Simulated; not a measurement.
# TaF3: varying the input, part 2 of 2

Aim: change settings of a sound input for TaF3 at random, sound and unsound, see how each run ends, and step back from each failure until it runs.

DFT PBE, scalar-relativistic, plane waves, PAW for the reference; the trials change it, as their inputs show.

These settings were drawn at random to show what each does; none of the numbers is a converged property of the crystal.

The input of step 2, to which the differences refer:

```yaml
crystal:
  lattice:
    - [3.9012, 0.0, 0.0]
    - [0.0, 3.9012, 0.0]
    - [0.0, 0.0, 3.9012]
  atoms:
    - { symbol: Ta, position: [0.0, 0.0, 0.0] }
    - { symbol: F, position: [0.5, 0.0, 0.0] }
    - { symbol: F, position: [0.0, 0.5, 0.0] }
    - { symbol: F, position: [0.0, 0.0, 0.5] }
basis:
  ecutwfc: 420
kpoints:
  mp_grid: { grid: [6, 6, 6] }
hamiltonian:
  xc: pbe
scf:
  occupations: { method: gaussian, width: 0.1 }
output:
  forces: true
  stress: true
  eigenvalues: true
```

### 7 Trial 4

Edit input.yaml of step 2 so:

```diff
@@ -13,3 +13,3 @@
 kpoints:
-  mp_grid: { grid: [6, 6, 6] }
+  mp_grid: { kspacing: 0.58 }
 hamiltonian:
@@ -17,3 +17,4 @@
 scf:
-  occupations: { method: gaussian, width: 0.1 }
+  occupations: { method: fermi_dirac, width: "0.02 Ry" }
+  n_extra_bands: 5
 output:
```

Run with:

```console
dft run input.yaml --threads 1 --pin off --max-ram 1331MiB --backend cpu --events-out ev --progress --plain --runs-dir out
```

What it wrote, cut to the lines that bear on the results:

```text
Warning: RAYON_NUM_THREADS=1 ignored (pool sized by the plan → 1); use --threads N
scf.n_extra_bands = 5 over 17 filled bands (N_el = 34.0): the run solves 22 bands
[...]
Pseudopotentials: kind: paw
Pseudopotential: Ta, paw, valence charge 13, recommended cutoff 420 eV (normal), Ta.paw
Pseudopotential: F, paw, valence charge 7, recommended cutoff 420 eV (normal), F.paw
Functional definition: PBE
[...]
Crystal: 4 atoms, lattice volume = 59.374 Å³
Basis set: ecut = 420 eV, 1189 PW (Γ), exchange–correlation on 54×54×54 points (8 copies of the dense FFT grid, shifted against one another)
Bands: 22, of which v1, the nominal top of the filled ones, is band 17 counted from 1 (16 counted from 0)
Symmetry: 48 space group operations
Space group: Pm-3m (ITA 221), of the structure as read, at distance tolerance 3.9e-5 Å
k-points: 4 of 27
[...]
SCF iter   1: F=—  HF=-12358.081661 eV  |F-HF|=—  |Δ(HF+E_count)|=         —  Δρ=1.23e-3  dr2=3.52e-4  ethr=1.77e-3  ⟨swp⟩=5.2  Hψ=395  notcnv=0
[...]
SCF iter   6: F=-12358.081246 eV  HF=-12358.081246 eV  |F-HF|=1.40e-9  |Δ(HF+E_count)|=   2.80e-8  Δρ=2.51e-6  dr2=3.18e-9  ethr=2.94e-10  ⟨swp⟩=5.0  Hψ=354  notcnv=0
[...]
SCF converged after 6 iterations
Free energy (F): -12358.081246 eV
[...]
E sigma→0 (E₀):  -12357.774297 eV
Entropy (-TS):   -0.613897 eV (-153.474 meV/atom)
Fermi energy:    10.162839 eV
[...]
--- Forces (eV/Å), atoms counted from 1 ---
  atom   1  Ta    -0.00000000     0.00000000     0.00000000
  atom   2  F     -0.00000000    -0.00000000    -0.00000000
  atom   3  F      0.00000000     0.00000000    -0.00000000
  atom   4  F      0.00000000     0.00000000     0.00000000
[...]
--- Stress (GPa, compression-positive) ---
       27.098022      -0.000000       0.000000
       -0.000000      27.098022       0.000000
        0.000000       0.000000      27.098022
  P = ⅓ Tr σ = 27.0980 GPa (270.980 kbar)
--- Band table (eV) ---
[... band rows left out ...]
[...]
```

Run time: 0.35 s. Hardware: 1 thread of an x86-64 CPU, shared host; peak memory 0.33 GiB.

The run converges in 6 SCF iterations on 4 irreducible k-points: energy 6.25 meV per atom above the reference, pressure 27.10 GPa, no gap on the mesh.

### 8 Trial 5

Edit input.yaml of step 2 so:

```diff
@@ -11,3 +11,3 @@
 basis:
-  ecutwfc: 420
+  ecutwfc: 180
 kpoints:
@@ -15,8 +15,11 @@
 hamiltonian:
-  xc: pbe
+  xc: blyp
+  dispersion: d4
 scf:
-  occupations: { method: gaussian, width: 0.1 }
+  occupations: { method: gaussian, width: 0.055 }
+  eigensolver: { kind: davidson }
+  max_iter: 63
 output:
   forces: true
-  stress: true
+  stress: false
   eigenvalues: true
```

Run with:

```console
dft run input.yaml --threads 1 --pin off --max-ram 1331MiB --backend cpu --events-out ev --progress --plain --runs-dir out
```

What it wrote, cut to the lines that bear on the results:

```text
Warning: basis.ecutwfc = 180 eV is below the records' recommended 420 eV, and the density's cutoff is lower with it unless basis.ecutrho_ratio is high enough to keep the records' density cutoff: compare with a run at a higher cutoff
Warning: RAYON_NUM_THREADS=1 ignored (pool sized by the plan → 1); use --threads N
[...]
Pseudopotentials: kind: paw
Pseudopotential: Ta, paw, valence charge 13, recommended cutoff 420 eV (normal), Ta.paw
Pseudopotential: F, paw, valence charge 7, recommended cutoff 420 eV (normal), F.paw
Functional definition: BLYP
[...]
Crystal: 4 atoms, lattice volume = 59.374 Å³
Basis set: ecut = 180 eV, 341 PW (Γ), exchange–correlation on 36×36×36 points (8 copies of the dense FFT grid, shifted against one another)
Bands: 21, of which v1, the nominal top of the filled ones, is band 17 counted from 1 (16 counted from 0)
Symmetry: 48 space group operations
Space group: Pm-3m (ITA 221), of the structure as read, at distance tolerance 3.9e-5 Å
k-points: 20 of 216
[...]
SCF iter  11: F=-12332.853617 eV  HF=-12332.853617 eV  |F-HF|=2.17e-8  |Δ(HF+E_count)|=   2.46e-7  Δρ=7.87e-6  dr2=3.77e-8  ethr=6.07e-9  ⟨swp⟩=2.9  Hψ=798  notcnv=0
the search or the solves at the SCF's close seem to have found levels that the self-consistency loop had missed (the run counts 1). By its estimate they hold under 1e-12 electrons; where the run keeps them, the occupations were computed again with them
[...]
SCF converged after 11 iterations
Free energy (F): -12332.853617 eV
[...]
E sigma→0 (E₀):  -12332.848927 eV
Entropy (-TS):   -0.009380 eV (-2.345 meV/atom)
Fermi energy:    10.597313 eV
[...]
--- Forces (eV/Å), atoms counted from 1 ---
  atom   1  Ta    -0.00000000     0.00000000    -0.00000000
  atom   2  F      0.00000000    -0.00000000     0.00000000
  atom   3  F      0.00000000     0.00000000     0.00000000
  atom   4  F      0.00000000     0.00000000    -0.00000000
[...]
--- Band table (eV; the first three rows and the last of 20) ---
  k-point 0: bands = ["-60.9590", "-27.1559", "-27.1559", "-27.1559", "-21.4537", "-21.4537", "-21.1626", "-1.2209", "-1.2209", "-1.2209", "0.2575", "0.2575", "0.2575", "2.0483", "2.0483", "2.0483", "9.2312", "9.2312", "9.2312", "9.7126", "12.9408"]
[...]
```

Run time: 0.78 s. Hardware: 1 thread of an x86-64 CPU, shared host; peak memory 0.31 GiB.

The run converges in 11 SCF iterations on 20 irreducible k-points: no gap on the mesh. It warns that the cutoff lies under the recommended one.

### 9 Trial 6

Edit input.yaml of step 2 so:

```diff
@@ -13,3 +13,3 @@
 kpoints:
-  mp_grid: { grid: [6, 6, 6] }
+  mp_grid: { grid: [3, 7, 1] }
 hamiltonian:
```

Run with:

```console
dft run input.yaml --threads 1 --pin off --max-ram 1331MiB --backend cpu --events-out ev --progress --plain --runs-dir out
```

What it wrote, cut to the lines that bear on the results:

```text
Warning: crystal.symmetry: narrowed to the stabiliser of the k-point mesh — unitary ops 48 → 8; excluded 40 operations that carry a point of the 3×7×1 mesh (shift [0, 0, 0]) off the mesh (the run samples exactly the mesh kpoints.mp_grid names, as under crystal.symmetry.detect: false, and [...]
Warning: RAYON_NUM_THREADS=1 ignored (pool sized by the plan → 1); use --threads N
[...]
Pseudopotentials: kind: paw
Pseudopotential: Ta, paw, valence charge 13, recommended cutoff 420 eV (normal), Ta.paw
Pseudopotential: F, paw, valence charge 7, recommended cutoff 420 eV (normal), F.paw
Functional definition: PBE
[...]
Crystal: 4 atoms, lattice volume = 59.374 Å³
Basis set: ecut = 420 eV, 1189 PW (Γ), exchange–correlation on 54×54×54 points (8 copies of the dense FFT grid, shifted against one another)
Bands: 21, of which v1, the nominal top of the filled ones, is band 17 counted from 1 (16 counted from 0)
Symmetry: 8 space group operations
k-points: 8 of 21
[...]
SCF iter   1: F=—  HF=-12355.603090 eV  |F-HF|=—  |Δ(HF+E_count)|=         —  Δρ=3.81e-2  dr2=6.15e-1  ethr=1.77e-3  ⟨swp⟩=5.2  Hψ=777  notcnv=0
[...]
SCF iter   8: F=-12355.398334 eV  HF=-12355.398334 eV  |F-HF|=1.25e-8  |Δ(HF+E_count)|=   2.57e-8  Δρ=6.98e-6  dr2=2.65e-8  ethr=2.94e-10  ⟨swp⟩=5.5  Hψ=694  notcnv=0
[...]
SCF converged after 8 iterations
Free energy (F): -12355.398334 eV
[...]
E sigma→0 (E₀):  -12355.395152 eV
Entropy (-TS):   -0.006364 eV (-1.591 meV/atom)
Fermi energy:    9.731104 eV
[...]
--- Forces (eV/Å), atoms counted from 1 ---
  atom   1  Ta     0.00000000     0.00000000     0.00000000
  atom   2  F      0.00000000     0.00000000     0.00000000
  atom   3  F      0.00000000     0.00000000     0.00000000
  atom   4  F      0.00000000     0.00000000     0.00000000
[...]
--- Stress (GPa, compression-positive) ---
       15.710167       0.000000       0.000000
        0.000000      20.872935       0.000000
        0.000000       0.000000      61.758742
  P = ⅓ Tr σ = 32.7806 GPa (327.806 kbar)
--- Band table (eV; the first three rows and the last of 8) ---
  k-point 0: bands = ["-60.2655", "-27.2503", "-27.1043", "-26.9383", "-19.1791", "-18.8210", "-17.3327", "-0.2152", "-0.1142", "0.1018", "0.6296", "0.7194", "0.7222", "1.9849", "2.0615", "2.0963", "8.6790", "8.8307", "8.9184", "9.8019", "12.5124"]
[...]
```

It took 0.48 s on 1 thread of an x86-64 CPU, shared host; peak memory 0.34 GiB.

The run converges in 8 SCF iterations on 8 irreducible k-points: energy 601 meV per atom above the reference, pressure 32.78 GPa, no gap on the mesh. It warns that the mesh lowers the symmetry.

### 10 Trial 7

Edit input.yaml of step 2 so:

```diff
@@ -2,5 +2,5 @@
   lattice:
-    - [3.9012, 0.0, 0.0]
-    - [0.0, 3.9012, 0.0]
-    - [0.0, 0.0, 3.9012]
+    - [3.5397431458, 0.0, 0.0]
+    - [0.0, 3.5397431458, 0.0]
+    - [0.0, 0.0, 3.5397431458]
   atoms:
```

Run with:

```console
dft run input.yaml --threads 1 --pin off --max-ram 1331MiB --backend cpu --events-out ev --progress --plain --runs-dir out
```

What it wrote, cut to the lines that bear on the results:

```text
[...]
SCF converged after 7 iterations
Free energy (F): -12351.420662 eV
[...]
E sigma→0 (E₀):  -12351.414173 eV
Entropy (-TS):   -0.012977 eV (-3.244 meV/atom)
Fermi energy:    15.254793 eV
[...]
--- Forces (eV/Å), atoms counted from 1 ---
  atom   1  Ta    -0.00000000    -0.00000000    -0.00000000
  atom   2  F     -0.00000000    -0.00000000     0.00000000
  atom   3  F      0.00000000    -0.00000000    -0.00000000
  atom   4  F      0.00000000     0.00000000     0.00000000
[...]
--- Stress (GPa, compression-positive) ---
      134.651570       0.000000       0.000000
        0.000000     134.651570       0.000000
        0.000000       0.000000     134.651570
  P = ⅓ Tr σ = 134.6516 GPa (1346.516 kbar)
--- Band table (eV; the first three rows and the last of 20) ---
  k-point 0: bands = ["-55.0372", "-22.6545", "-22.6545", "-22.6545", "-16.4207", "-16.2613", "-16.2613", "3.2992", "3.2992", "3.2992", "3.8419", "3.8419", "3.8419", "4.9023", "4.9023", "4.9023", "13.1884", "13.1884", "13.1884", "13.6767", "19.9283"]
[...]
```

It took 0.55 s on 1 thread of an x86-64 CPU, shared host; peak memory 0.34 GiB.

The run converges in 7 SCF iterations on 20 irreducible k-points: energy 1.60 eV per atom above the reference, pressure 135 GPa, no gap on the mesh.

### 11 Summary of the trials

This closing draws on all 2 parts.

| trial | keys drawn | first outcome | set back | last run, energy against the reference (per atom) | its CPU time |
| --- | --- | --- | --- | --- | --- |
| 1 | the SCF limits, the occupations, the solver, the spin settings | refused | the spin settings | -0.09 meV | 0.98 s |
| 2 | the Hubbard term, the SCF limits, the k-points | converged | none | n/a | 1.3 s |
| 3 | the symmetry keys | converged | none | 0.00 meV | 5.2 s |
| 4 | the band count, the k-points, the occupations | converged | none | 6.25 meV | 0.34 s |
| 5 | the dispersion correction, the wavefunction cutoff, the occupations, the outputs asked, the solver, the functional | converged | none | n/a | 0.76 s |
| 6 | the k-points | converged | none | 601 meV | 0.46 s |
| 7 | the structure | converged | none | 1.60 eV | 0.53 s |

Of the 7 drawn inputs in this table 6 converged at once. Energies (at zero smearing) are compared only where functional, U, dispersion, potentials, charge, fields and number of atoms are the reference's. These settings were drawn at random to show what each does; none of the numbers is a converged property of the crystal.
